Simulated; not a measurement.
# PtF2: one candidate of a structure search

Where does this trial cell of PtF2 go when cell and atoms are let free?

Program: an electronic-structure code. Level of theory: DFT PBE, scalar-relativistic, plane waves, PAW. These are calculated values, not measurements.

## 1. The starting structure

It takes space group Fd-3m (No. 227, cubic). The conventional cell has a = 7.482 Å, b = 7.482 Å, c = 7.482 Å, α = 90.00°, β = 90.00°, γ = 90.00°. Around Pt (site symmetry -43m) lie 4 F at 1.62 Å. F (site symmetry -3m) has 2 Pt at 1.62 Å as nearest neighbours.

As a file:

```cif
data_structure
_symmetry_space_group_name_H-M 'P 1'
_symmetry_Int_Tables_number 1
_cell_length_a 5.2906
_cell_length_b 5.2906
_cell_length_c 5.2906
_cell_angle_alpha 60.000
_cell_angle_beta 60.000
_cell_angle_gamma 60.000
_cell_volume 104.71
loop_
_atom_site_label
_atom_site_type_symbol
_atom_site_fract_x
_atom_site_fract_y
_atom_site_fract_z
_atom_site_occupancy
Pt1 Pt 0.25000 0.25000 0.25000 1
Pt2 Pt 0.00000 0.00000 0.00000 1
F1 F 0.12500 0.12500 0.62500 1
F2 F 0.12500 0.62500 0.12500 1
F3 F 0.12500 0.12500 0.12500 1
F4 F 0.62500 0.12500 0.12500 1
```

A structure generator made this guess: species swapped into a database cell of SiO2 (Fd-3m, No. 227), with Pt on the Si sites and F on the O sites. Its size is a rough estimate.

## 2. A first look at the guess

input.yaml

```yaml
crystal:
  lattice:
    - [0.0, 3.74100427, 3.74100427]
    - [3.74100427, 0.0, 3.74100427]
    - [3.74100427, 3.74100427, 0.0]
  atoms:
    - { symbol: Pt, position: [0.25, 0.25, 0.25] }
    - { symbol: Pt, position: [0.0, 0.0, 0.0] }
    - { symbol: F, position: [0.125, 0.125, 0.625] }
    - { symbol: F, position: [0.125, 0.625, 0.125] }
    - { symbol: F, position: [0.125, 0.125, 0.125] }
    - { symbol: F, position: [0.625, 0.125, 0.125] }
basis:
  ecutwfc: 420
kpoints:
  mp_grid: { grid: [4, 4, 4] }
hamiltonian:
  xc: pbe
scf:
  occupations: { method: gaussian, width: 0.1 }
  lower_state_search: "off"
output:
  forces: true
  stress: true
  eigenvalues: true
```

Command:

```
dft run input.yaml --threads 1 --pin off --max-ram 2560MiB --backend cpu --events-out ev --progress --plain --runs-dir out
```

Output, cut to the lines that bear on the results:

```text
Warning: RAYON_NUM_THREADS=1 ignored (pool sized by the plan → 1); use --threads N
[...]
Pseudopotentials: kind: paw
Pseudopotential: Pt, paw, valence charge 18, recommended cutoff 420 eV (normal), Pt.paw
Pseudopotential: F, paw, valence charge 7, recommended cutoff 420 eV (normal), F.paw
Functional definition: PBE
[...]
Crystal: 6 atoms, lattice volume = 104.712 Å³
Basis set: ecut = 420 eV, 2085 PW (Γ), exchange–correlation on 72×72×72 points (8 copies of the dense FFT grid, shifted against one another)
Bands: 39, of which v1, the nominal top of the filled ones, is band 32 counted from 1 (31 counted from 0)
Symmetry: 48 space group operations
Space group: Fd-3m (ITA 227), of the structure as read, at distance tolerance 4.7e-5 Å
[...]
SCF converged after 8 iterations
Free energy (F): -28239.403959 eV
[...]
E sigma→0 (E₀):  -28239.398487 eV
Entropy (-TS):   -0.010945 eV (-1.824 meV/atom)
Fermi energy:    9.520405 eV
[...]
--- Forces (eV/Å), atoms counted from 1 ---
  atom   1  Pt    -0.00000000    -0.00000000    -0.00000000
  atom   2  Pt     0.00000000     0.00000000     0.00000000
  atom   3  F      0.00000000    -0.00000000     0.00000000
  atom   4  F      0.00000000    -0.00000000    -0.00000000
  atom   5  F      0.00000000    -0.00000000    -0.00000000
  atom   6  F      0.00000000    -0.00000000     0.00000000
[...]
--- Stress (GPa, compression-positive) ---
      156.808271       0.000000      -0.000000
        0.000000     156.808271      -0.000000
       -0.000000      -0.000000     156.808271
  P = ⅓ Tr σ = 156.8083 GPa (1568.083 kbar)
--- Band table (eV; the first three rows and the last of 8) ---
[...]
```

Run time: 2.3 s. Hardware: 1 thread of Arm Neoverse V1, shared host; peak memory 0.33 GiB.

Read-out: pressure 156.8 GPa, largest force 0.00 eV/Å, gap on this mesh 0.16 eV. A guess like this is first relaxed loosely on the coarse mesh.

(Continued in part 2 of 3.)
